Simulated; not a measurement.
# NiS: magnetic states, part 2 of 3

The task, for NiS: compare magnetic states; the runs are single point and relaxing cell and atoms.

DFT PBE, scalar-relativistic, plane waves, PAW.

## 5. Relaxing cell and atoms: moments +−

input.yaml

```yaml
crystal:
  lattice:
    - [3.425, 0.0, 0.0]
    - [-1.7125, 2.966137008, 0.0]
    - [0.0, 0.0, 5.34]
  atoms:
    - { symbol: Ni, position: [0.0, 0.0, 0.0], spin: 1.5 }
    - { symbol: Ni, position: [0.0, 0.0, 0.5], spin: -1.5 }
    - { symbol: S, position: [0.3333333333, 0.6666666667, 0.25] }
    - { symbol: S, position: [0.6666666667, 0.3333333333, 0.75] }
magnetization:
  spin_polarized: true
scf:
  occupations: { method: gaussian, width: 0.02 }
output:
  forces: true
  stress: true
  populations: true
  write_density: true
  write_potential: true
  elf: true
  volumetric_format: npy
hamiltonian:
  xc: pbe
relax:
  f_tol: 0.01
  cell: { stress_tol: 0.02 }
kpoints:
  mp_grid: { grid: [16, 16, 10] }
```

Started as:

```bash
dft run input.yaml --threads 4 --pin off --max-ram 8192MiB --backend cpu --events-out ev --progress --plain --runs-dir out
```

Standard output:

```text
Warning: RAYON_NUM_THREADS=4 ignored (pool sized by the plan → 4); use --threads N
Engine: dft, x86_64-unknown-linux-gnu
Pseudopotentials: kind: paw
Pseudopotential: Ni, paw, valence charge 18, recommended cutoff 420 eV (normal), Ni.paw
Pseudopotential: S, paw, valence charge 6, recommended cutoff 420 eV (normal), S.paw
Functional definition: PBE
  parameter kappa = 0.804
  parameter beta = 0.06672455060314922
  exchange = pbe_x(kappa = kappa, mu = beta*pi^2/3)
  correlation = pbe_c(beta = beta)
Crystal: 4 atoms, lattice volume = 54.249 Å³
Basis set: ecut = 420 eV, 1085 PW (Γ), exchange–correlation on 48×48×72 points (8 copies of the dense FFT grid, shifted against one another)
Bands: 31, of which v1, the nominal top of the filled ones, is band 24 counted from 1 (23 counted from 0)
Symmetry: 12 space group operations
Space group: P-3m1 (ITA 164), of the structure as read, at distance tolerance 3.8e-5 Å
Magnetic group: BNS 194.269 (UNI 1499), of the structure as read, at distance tolerance 3.8e-5 Å
k-points: 264 of 2560
Non-local potential: Ni, projectors of the file, l = 0: 3, l = 1: 2, l = 2: 3, l = 3: 1
Non-local potential: S, projectors of the file, l = 0: 2, l = 1: 2, l = 2: 2
PAW form: soft (Blöchl's): semilocal exchange-correlation on the pseudo side does not see the compensation charge
PAW one-centre angular grid: Ni, 590 points (default); XC on 64 Gauss nodes
PAW one-centre angular grid: S, 110 points (default); XC on 64 Gauss nodes
Initial density: superposition of atomic densities (chi_scale 0.1, normalization cell)
Starting moments: Σ|m| = 3 μB on 2 of 4 sites
Starting magnetic order: altermagnet, g-wave, bulk spin-momentum locking; spin-degenerate planes through Γ normal to [0 0 1], [1 -1 0], [1 2 0], [2 1 0] of the run's lattice
Initial wavefunctions: pseudopotential atomic-orbital guess
Functional: x = pbe(κ = 0.804, μ = 0.2195149727645171), c = pbe(β = 0.06672455060314922)
iter 1 solved again at ethr=9.19e-4 eV; its pass at ethr=3.10e-3 eV (dr2=4.41e-1 eV) is discarded
SCF iter   1: F=—  HF=-13481.451529 eV  |F-HF|=—  |Δ(HF+E_count)|=         —  Δρ=3.87e-2 (↑3.87e-2 ↓3.87e-2)  dr2=4.42e-1  dr2_m=3.57e-1  M=0.000 μB ∫|m|=2.593 μB  β_m=0.30  ethr=9.19e-4  ⟨swp⟩=1.1  Hψ=84324  notcnv=0
Mixer restart at iter 1: flushing history
preconditioner: auto → Resta (q_TF=auto, 2.673 Å⁻¹)  ε∞=11.2  [insulator: Δε(μ)=0.215 eV  Ē_g=8.943 eV  σ=0.020 eV  W_gap=1.00  n_scr=22 (ndim 8)  ℏωp=28.5 eV  f_vac=0.000  D(μ)=0.00/eV (n_scr^D=0)  ε∞_Penn≈11.2]
spin=Collinear: Resta preconditioning applied to the charge; magnetization (m = ρ↑ − ρ↓) channel mixes plain (no charge-response kernel on spin).
SCF iter   2: F=—  HF=-13482.372411 eV  |F-HF|=—  |Δ(HF+E_count)|=   9.21e-1  Δρ=3.22e-2 (↑3.22e-2 ↓3.22e-2)  dr2=4.03e-1  dr2_m=2.57e-1  M=0.000 μB ∫|m|=2.450 μB  β_m=0.65  ethr=9.19e-4  ⟨swp⟩=2.0  Hψ=19137  notcnv=0
SCF iter   3: F=—  HF=-13484.066596 eV  |F-HF|=—  |Δ(HF+E_count)|=    1.69e0  Δρ=2.06e-2 (↑2.06e-2 ↓2.04e-2)  dr2=1.76e-1  dr2_m=1.68e-1  M=0.000 μB ∫|m|=2.219 μB  β_m=0.82  ethr=8.39e-4  ⟨swp⟩=3.8  Hψ=33638  notcnv=0  defer=6
SCF iter   4: F=—  HF=-13484.831882 eV  |F-HF|=—  |Δ(HF+E_count)|=         —  Δρ=4.87e-2 (↑4.75e-2 ↓4.87e-2)  dr2=1.27e0  dr2_m=7.77e-1  M=-0.002 μB ∫|m|=1.384 μB  β_m=0.82  ethr=3.67e-4  ⟨swp⟩=2.2  Hψ=33249  notcnv=0  defer=1196
Mixer restart at iter 4: flushing history
SCF iter   5: F=—  HF=-13485.513745 eV  |F-HF|=—  |Δ(HF+E_count)|=   6.82e-1  Δρ=5.24e-2 (↑5.22e-2 ↓5.24e-2)  dr2=3.31e0  dr2_m=5.86e-3  M=-0.000 μB ∫|m|=1.605 μB  β_m=0.64  ethr=3.67e-4  ⟨swp⟩=4.0  Hψ=40498  notcnv=0  defer=1196
SCF iter   6: F=—  HF=-13484.723036 eV  |F-HF|=—  |Δ(HF+E_count)|=   7.91e-1  Δρ=2.61e-2 (↑2.49e-2 ↓2.61e-2)  dr2=3.92e-1  dr2_m=2.01e-1  M=-0.003 μB ∫|m|=1.207 μB  β_m=0.64  ethr=3.67e-4  ⟨swp⟩=3.9  Hψ=41740  notcnv=0  defer=1170
SCF iter   7: F=—  HF=-13484.640087 eV  |F-HF|=—  |Δ(HF+E_count)|=   8.29e-2  Δρ=8.48e-3 (↑8.48e-3 ↓6.09e-3)  dr2=4.94e-3  dr2_m=2.58e-2  M=0.000 μB ∫|m|=1.096 μB  β_m=0.80  ethr=3.67e-4  ⟨swp⟩=2.1  Hψ=28366  notcnv=0  defer=1170
SCF iter   8: F=—  HF=-13484.643484 eV  |F-HF|=—  |Δ(HF+E_count)|=   3.40e-3  Δρ=7.58e-3 (↑1.58e-3 ↓7.58e-3)  dr2=2.04e-2  dr2_m=7.99e-3  M=-0.006 μB ∫|m|=0.931 μB  β_m=0.58  ethr=1.03e-5  ⟨swp⟩=2.4  Hψ=31855  notcnv=0  defer=1170
SCF iter   9: F=—  HF=-13484.641502 eV  |F-HF|=—  |Δ(HF+E_count)|=   1.98e-3  Δρ=2.89e-3 (↑2.89e-3 ↓2.74e-3)  dr2=3.84e-4  dr2_m=3.81e-3  M=-0.000 μB ∫|m|=0.812 μB  β_m=0.79  ethr=1.03e-5  ⟨swp⟩=2.1  Hψ=31163  notcnv=0  defer=1170
SCF iter  10: F=—  HF=-13484.642791 eV  |F-HF|=—  |Δ(HF+E_count)|=   1.29e-3  Δρ=1.34e-3 (↑1.33e-3 ↓1.34e-3)  dr2=9.30e-4  dr2_m=4.74e-4  M=0.000 μB ∫|m|=0.584 μB  β_m=0.90  ethr=8.01e-7  ⟨swp⟩=2.3  Hψ=33157  notcnv=0  defer=1168
SCF iter  11: F=—  HF=-13484.642981 eV  |F-HF|=—  |Δ(HF+E_count)|=   1.90e-4  Δρ=8.72e-4 (↑6.99e-4 ↓8.72e-4)  dr2=1.49e-4  dr2_m=2.66e-4  M=-0.000 μB ∫|m|=0.559 μB  β_m=0.94  ethr=8.01e-7  ⟨swp⟩=2.0  Hψ=31381  notcnv=0  defer=1157
SCF iter  12: F=—  HF=-13484.643060 eV  |F-HF|=—  |Δ(HF+E_count)|=   7.86e-5  Δρ=4.16e-4 (↑4.16e-4 ↓3.22e-4)  dr2=2.09e-4  dr2_m=1.03e-5  M=0.000 μB ∫|m|=0.455 μB  β_m=0.97  ethr=3.11e-7  ⟨swp⟩=2.0  Hψ=30875  notcnv=0  defer=1157
SCF iter  13: F=—  HF=-13484.643057 eV  |F-HF|=—  |Δ(HF+E_count)|=   3.17e-6  Δρ=3.50e-4 (↑3.28e-4 ↓3.50e-4)  dr2=1.91e-5  dr2_m=5.04e-5  M=0.000 μB ∫|m|=0.433 μB  β_m=0.92  ethr=3.11e-7  ⟨swp⟩=2.1  Hψ=23569  notcnv=0  defer=1150
SCF iter  14: F=—  HF=-13484.643063 eV  |F-HF|=—  |Δ(HF+E_count)|=   6.56e-6  Δρ=1.27e-4 (↑7.65e-5 ↓1.27e-4)  dr2=7.77e-6  dr2_m=3.43e-6  M=0.000 μB ∫|m|=0.458 μB  β_m=0.96  ethr=3.98e-8  ⟨swp⟩=2.0  Hψ=29118  notcnv=0  defer=1150
SCF iter  15: F=—  HF=-13484.643065 eV  |F-HF|=—  |Δ(HF+E_count)|=   2.16e-6  Δρ=4.41e-5 (↑2.44e-5 ↓4.41e-5)  dr2=9.70e-7  dr2_m=3.79e-7  M=-0.000 μB ∫|m|=0.467 μB  β_m=0.98  ethr=1.62e-8  ⟨swp⟩=2.0  Hψ=23084  notcnv=0  defer=1150
SCF iter  16: F=—  HF=-13484.643066 eV  |F-HF|=—  |Δ(HF+E_count)|=   3.17e-7  Δρ=9.07e-6 (↑9.07e-6 ↓8.73e-6)  dr2=1.35e-7  dr2_m=8.08e-11  M=-0.000 μB ∫|m|=0.471 μB  β_m=0.93  ethr=2.02e-9  ⟨swp⟩=2.0  Hψ=26166  notcnv=0  defer=1150
SCF iter  17: F=—  HF=-13484.643066 eV  |F-HF|=—  |Δ(HF+E_count)|=   8.35e-9  Δρ=4.81e-6 (↑4.81e-6 ↓4.69e-6)  dr2=3.90e-8  dr2_m=5.37e-11  M=-0.000 μB ∫|m|=0.471 μB  β_m=0.96  ethr=2.81e-10  ⟨swp⟩=1.7  Hψ=17813  notcnv=0  defer=1150
SCF iter  18: F=-13484.643066 eV  HF=-13484.643066 eV  |F-HF|=1.98e-10  |Δ(HF+E_count)|=   1.36e-9  Δρ=4.89e-7 (↑3.60e-7 ↓4.89e-7)  dr2=3.02e-10  dr2_m=2.97e-12  M=-0.000 μB ∫|m|=0.471 μB  ethr=8.13e-11  ⟨swp⟩=5.4  Hψ=89586  notcnv=0
SCF 1 converged in 18 iterations: F = -13484.643066 eV  dr2 = 3.02e-10
relax step   1: F+E_penalty+E_count = -13484.64306575 eV  Δ(F+E_penalty+E_count) = +0.000e0 eV  max|allowed force component| = 7.217e-7 eV/Å  Δτ_max = 0.0000 Å  P = -1.564 GPa  Ω = 54.249 Å³  (18 SCF iters, dr2 threshold 1.00e-7 eV, accepted)
[... 22 lines left out ...]
relax step   2: F+E_penalty+E_count = -13484.65799977 eV  Δ(F+E_penalty+E_count) = -1.493e-2 eV  max|allowed force component| = 1.157e-4 eV/Å  Δτ_max = 0.0000 Å  P = -1.020 GPa  Ω = 53.944 Å³  energy of the carried Pulay correction = +8.040e-5 eV  (15 SCF iters, dr2 threshold 4.00e-7 eV, accepted)
[... 26 lines left out ...]
relax step   3: F+E_penalty+E_count = -13484.66240764 eV  Δ(F+E_penalty+E_count) = -4.408e-3 eV  max|allowed force component| = 1.847e-4 eV/Å  Δτ_max = 0.0000 Å  P = +0.165 GPa  Ω = 53.440 Å³  energy of the carried Pulay correction = +2.073e-4 eV  (19 SCF iters, dr2 threshold 4.00e-7 eV, accepted)
[... 21 lines left out ...]
relax step   4: F+E_penalty+E_count = -13484.66263477 eV  Δ(F+E_penalty+E_count) = -2.271e-4 eV  max|allowed force component| = 3.324e-5 eV/Å  Δτ_max = 0.0000 Å  P = -0.014 GPa  Ω = 53.515 Å³  energy of the carried Pulay correction = +1.878e-4 eV  (15 SCF iters, dr2 threshold 4.00e-7 eV, accepted)
[... 17 lines left out ...]
relax step   5: F+E_penalty+E_count = -13484.66263708 eV  Δ(F+E_penalty+E_count) = -2.316e-6 eV  max|allowed force component| = 4.757e-5 eV/Å  Δτ_max = 0.0000 Å  P = -0.001 GPa  Ω = 53.510 Å³  energy of the carried Pulay correction = +1.892e-4 eV  (12 SCF iters, dr2 threshold 2.32e-9 eV, accepted)
[... 21 lines left out ...]
relax step   6: F+E_penalty+E_count = -13484.66238673 eV  Δ(F+E_penalty+E_count) = +2.503e-4 eV  max|allowed force component| = 5.823e-5 eV/Å  Δτ_max = 0.0000 Å  P = +0.005 GPa  Ω = 53.510 Å³  stress off target by 1.24e-2 GPa  SCF on the basis re-selected at this cell (its energy is not comparable with the rows above)  (16 SCF iters)
basis re-selected at this cell: Δ(F+E_penalty+E_count) = +2.503e-4 eV, ΔP = +0.005 GPa vs the last step (what re-selecting the basis moved, of the pressure what is left beyond the Pulay correction that the steps carried, after the strain that the cell walked since its last selection, with what the two solves' SCF thresholds leave and, on support functions, any second-order correction that the steps lacked; it is no measure of the basis error at this ecutwfc). This SCF's stress stands 1.24e-2 GPa from its target on what of the cell is left free (relax.cell.stress_tol is 2.00e-2 GPa) and its largest allowed force component is 5.82e-5 eV/Å (relax.f_tol is 1.00e-2 eV/Å): within both
SCF converged after 16 iterations
Magnetization: -0.0000 μB (24.0000 up, 24.0000 down)
Absolute magnetization: 0.1709 μB (∫|ρ↑−ρ↓|, with the PAW one-centre terms)
Spin contamination: 0.0234 ħ² per cell (⟨S²⟩ above its minimum at these occupations)
Per-site moments (μB) at R_I (Å): [(0.07196099059130977, 0.9806702037810524), (-0.07196173863611477, 0.9806732065996087), (8.55004053034949e-8, 0.9806702037810524), (8.550040539670991e-8, 0.9806702037810527)]
Free energy (F): -13484.662387 eV
Harris-Foulkes:  -13484.662387 eV  (|F-HF|=0.00e0)
Internal energy: -13484.661746 eV  (E = F + TS)
E sigma→0 (E₀):  -13484.662067 eV
Entropy (-TS):   -0.000640 eV (-0.160 meV/atom)
Fermi energy:    13.261771 eV
--- Per-component energies (eV) ---
  E_band       = -684.895345
  E_kinetic    = 780.480065
  E_local      = -8970.523451  (includes V_loc(G=0)·N_el)
  E_nonlocal   = 1340.385995
  E_hartree    = 3817.370184
  E_xc         = -363.158005
  E_vxc        = -392.960733  (∫ρ·V_xc dr)
  E_paw        = -4469.218283  (= ΣΔE_a)
  E_vpaw       = -1077.018616  (= ΣTr[D̂ρ^β])
  E_aug_tail   = 0.000968  (compensation charges beyond the density's cutoff)
  E_ewald      = -5619.999220
  E_smearing   = -0.000640  (= −TS)
  E_closure    = -0.000000  (closes the sum)
  Σ components = -13484.662387   (vs F -13484.662387, Δ=0.00e0)
--- Forces (eV/Å), atoms counted from 1 ---
  atom   1  Ni     0.00000000     0.00000000     0.00000000
  atom   2  Ni     0.00000000     0.00000000     0.00000000
  atom   3  S     -0.00000000     0.00000000     0.00005823
  atom   4  S      0.00000000    -0.00000000    -0.00005823
  max |Σ_I F_I| component: 1.85e-17 eV/Å
--- Stress (GPa, compression-positive) ---
        0.000638       0.000000      -0.000000
        0.000000       0.000638      -0.000000
       -0.000000      -0.000000       0.012410
  P = ⅓ Tr σ = 0.0046 GPa (0.046 kbar)
--- Band table (eV; the first three rows and the last of 528) ---
  k-point 0 ↑: bands = ["-90.1619", "-90.0704", "-50.6016", "-50.5743", "-50.5743", "-50.4860", "-50.4860", "-50.4835", "-2.6235", "-0.1517", "5.5033", "8.3124", "8.3124", "10.0007", "10.7194", "10.7194", "10.9436", "10.9436", "11.5517", "11.5517", "11.8460", "11.8460", "12.5124", "12.9716", "14.7757", "14.7757", "16.6733", "17.6457", "19.8102", "19.8102", "23.6841"]
[... 3 lines left out ...]
--- Relaxed structure (5 steps of the walk, 5 accepted, 1 SCFs on fresh bases) ---
  F+E_penalty+E_count = -13484.66238673 eV   max|allowed force component| = 5.823e-5 eV/Å   (the final SCF, on the basis selected at the relaxed cell)
  cell:  # Å, volume = 53.5095 Å³
    - [3.4506332487070823, 1.7424890114043863e-34, -9.110725554937715e-18]
    - [-1.7253166243535412, 2.9883360525235605, 2.2776813887344295e-18]
    - [-1.4204751668044763e-17, -4.100558599658713e-18, 5.1892309394437]
  atoms:
    - { symbol: Ni, position: [6.149100797702204e-35, -3.6267509205861497e-35, 9.91377513172168e-23] }
    - { symbol: Ni, position: [0.0, 0.0, 0.49999999999999994] }
    - { symbol: S, position: [0.33333333333333337, 0.6666666666666669, 0.24999871462802048] }
    - { symbol: S, position: [0.6666666666666667, 0.33333333333333337, 0.7500012853719794] }
--- Löwdin populations: 4 sites ---
  site symbol       q [e]    m [muB]
     0     Ni     17.3970     0.0687
     1     Ni     17.3970    -0.0687
     2      S      6.3842     0.0000
     3      S      6.3842     0.0000
  spilling = 0.009113 (of n_electrons = 48.000000)
```

Run time: 92 s. Hardware: 4 threads of Intel Xeon Platinum 8488C (Sapphire Rapids), shared host; peak memory 0.95 GiB.

The steps of the relaxation:

| step | energy from step 1 (eV/cell) | largest force component (eV/Å) | pressure (GPa) | volume (Å³) |
| --- | --- | --- | --- | --- |
| 1 | 0.0000 | 0.0000 | -1.56 | 54.25 |
| 2 | -0.0149 | 0.0001 | -1.02 | 53.94 |
| 3 | -0.0193 | 0.0002 | 0.16 | 53.44 |
| 4 | -0.0196 | 0.0000 | -0.01 | 53.52 |
| 5 | -0.0196 | 0.0000 | 0.00 | 53.51 |
| 6 | -0.0193 | 0.0001 | 0.00 | 53.51 |

Step 1 is the start. Step 6 repeats the geometry before it on a plane-wave basis chosen anew for that cell, so its energy need not be comparable with the rows above.

|  | before | after | change |
| --- | --- | --- | --- |
| a (Å) | 3.425 | 3.451 | +0.7 % |
| b (Å) | 3.425 | 3.451 | +0.7 % |
| c (Å) | 5.340 | 5.189 | -2.8 % |
| volume (Å³/atom) | 13.56 | 13.38 | -1.4 % |
| shortest distance (Å) | 2.386 | 2.377 | -0.4 % |
| space group (0.01 Å) | P6_3/mmc | P6_3/mmc | same |

Per atom:

| atom | moment in the atom's sphere (μB) | Löwdin electrons |
| --- | --- | --- |
| Ni1 | 0.07 | 17.40 |
| Ni2 | -0.07 | 17.40 |
| S3 | 0.00 | 6.38 |
| S4 | 0.00 | 6.38 |

The Löwdin counts miss 0.44 of the 48 electrons, which the atomic orbitals do not span, so they are no charges.

Density in a lattice plane of the grid's cell (edges 3.45 and 5.19 Å, at 1.000 of the third edge), which holds Ni.

Ten even steps from ' ' (0.15 e/Å³) to '@' (60.81 e/Å³):
```
++--..                      ..--
..                              
                                
                                
                                
                                
                                
..                              
++--..                      ..--
@@**::                      ::**
++--..                      ..--
..                              
                                
                                
                                
                                
                                
..                              
++--..                      ..--
@@**::                      ::**
```
Columns run along the first of these edges and rows up along the second, over one cell in 16 and 20 even steps from the bottom left corner. Atoms in the plane (fractional): Ni at (0.00, 0.00), Ni at (0.00, 0.50).

ELF in the same plane.

Values, 12 rows by 8 columns:
```
0.44 0.29 0.16 0.27 0.33 0.27 0.16 0.29
0.20 0.16 0.26 0.55 0.63 0.55 0.26 0.16
0.17 0.20 0.39 0.65 0.69 0.65 0.39 0.20
0.20 0.16 0.26 0.55 0.63 0.55 0.26 0.16
0.44 0.29 0.16 0.27 0.33 0.27 0.16 0.29
0.73 0.43 0.19 0.15 0.13 0.15 0.19 0.43
0.44 0.29 0.16 0.27 0.33 0.27 0.16 0.29
0.20 0.16 0.26 0.55 0.63 0.55 0.26 0.16
0.17 0.20 0.39 0.65 0.69 0.65 0.39 0.20
0.20 0.16 0.26 0.55 0.63 0.55 0.26 0.16
0.44 0.29 0.16 0.27 0.33 0.27 0.16 0.29
0.73 0.43 0.19 0.15 0.13 0.15 0.19 0.43
```
Columns run along the first of these edges and rows up along the second, over one cell in 8 and 12 even steps from the bottom left corner. Atoms in the plane (fractional): Ni at (0.00, 0.00), Ni at (0.00, 0.50).

Both are smooth fields of the valence electrons: close to the nuclei they are not physical.

Spin density (up less down) in a lattice plane of the grid's cell (edges 3.45 and 5.19 Å, at 1.000 of the third edge), which holds Ni.

Ten even steps from '0' (-0.31 e/Å³) to '9' (0.31 e/Å³):
```
7655544444445556
5555544444445555
4555444444444555
4444444444444444
5555555555555555
5555555555555555
5444555555555444
4444455555554444
2344455555554443
0144455555554441
2344455555554443
4444455555554444
5444555555555444
5555555555555555
5555555555555555
4444444444444444
4555444444444555
5555544444445555
7655544444445556
9855544444445558
```
Columns run along the first of these edges and rows up along the second, over one cell in 16 and 20 even steps from the bottom left corner. Atoms in the plane (fractional): Ni at (0.00, 0.00), Ni at (0.00, 0.50).

Maxima of ELF outside the ion cores: 0.86 in the shell around S, 0.7 Å from S.

(Continued in part 3 of 3.)
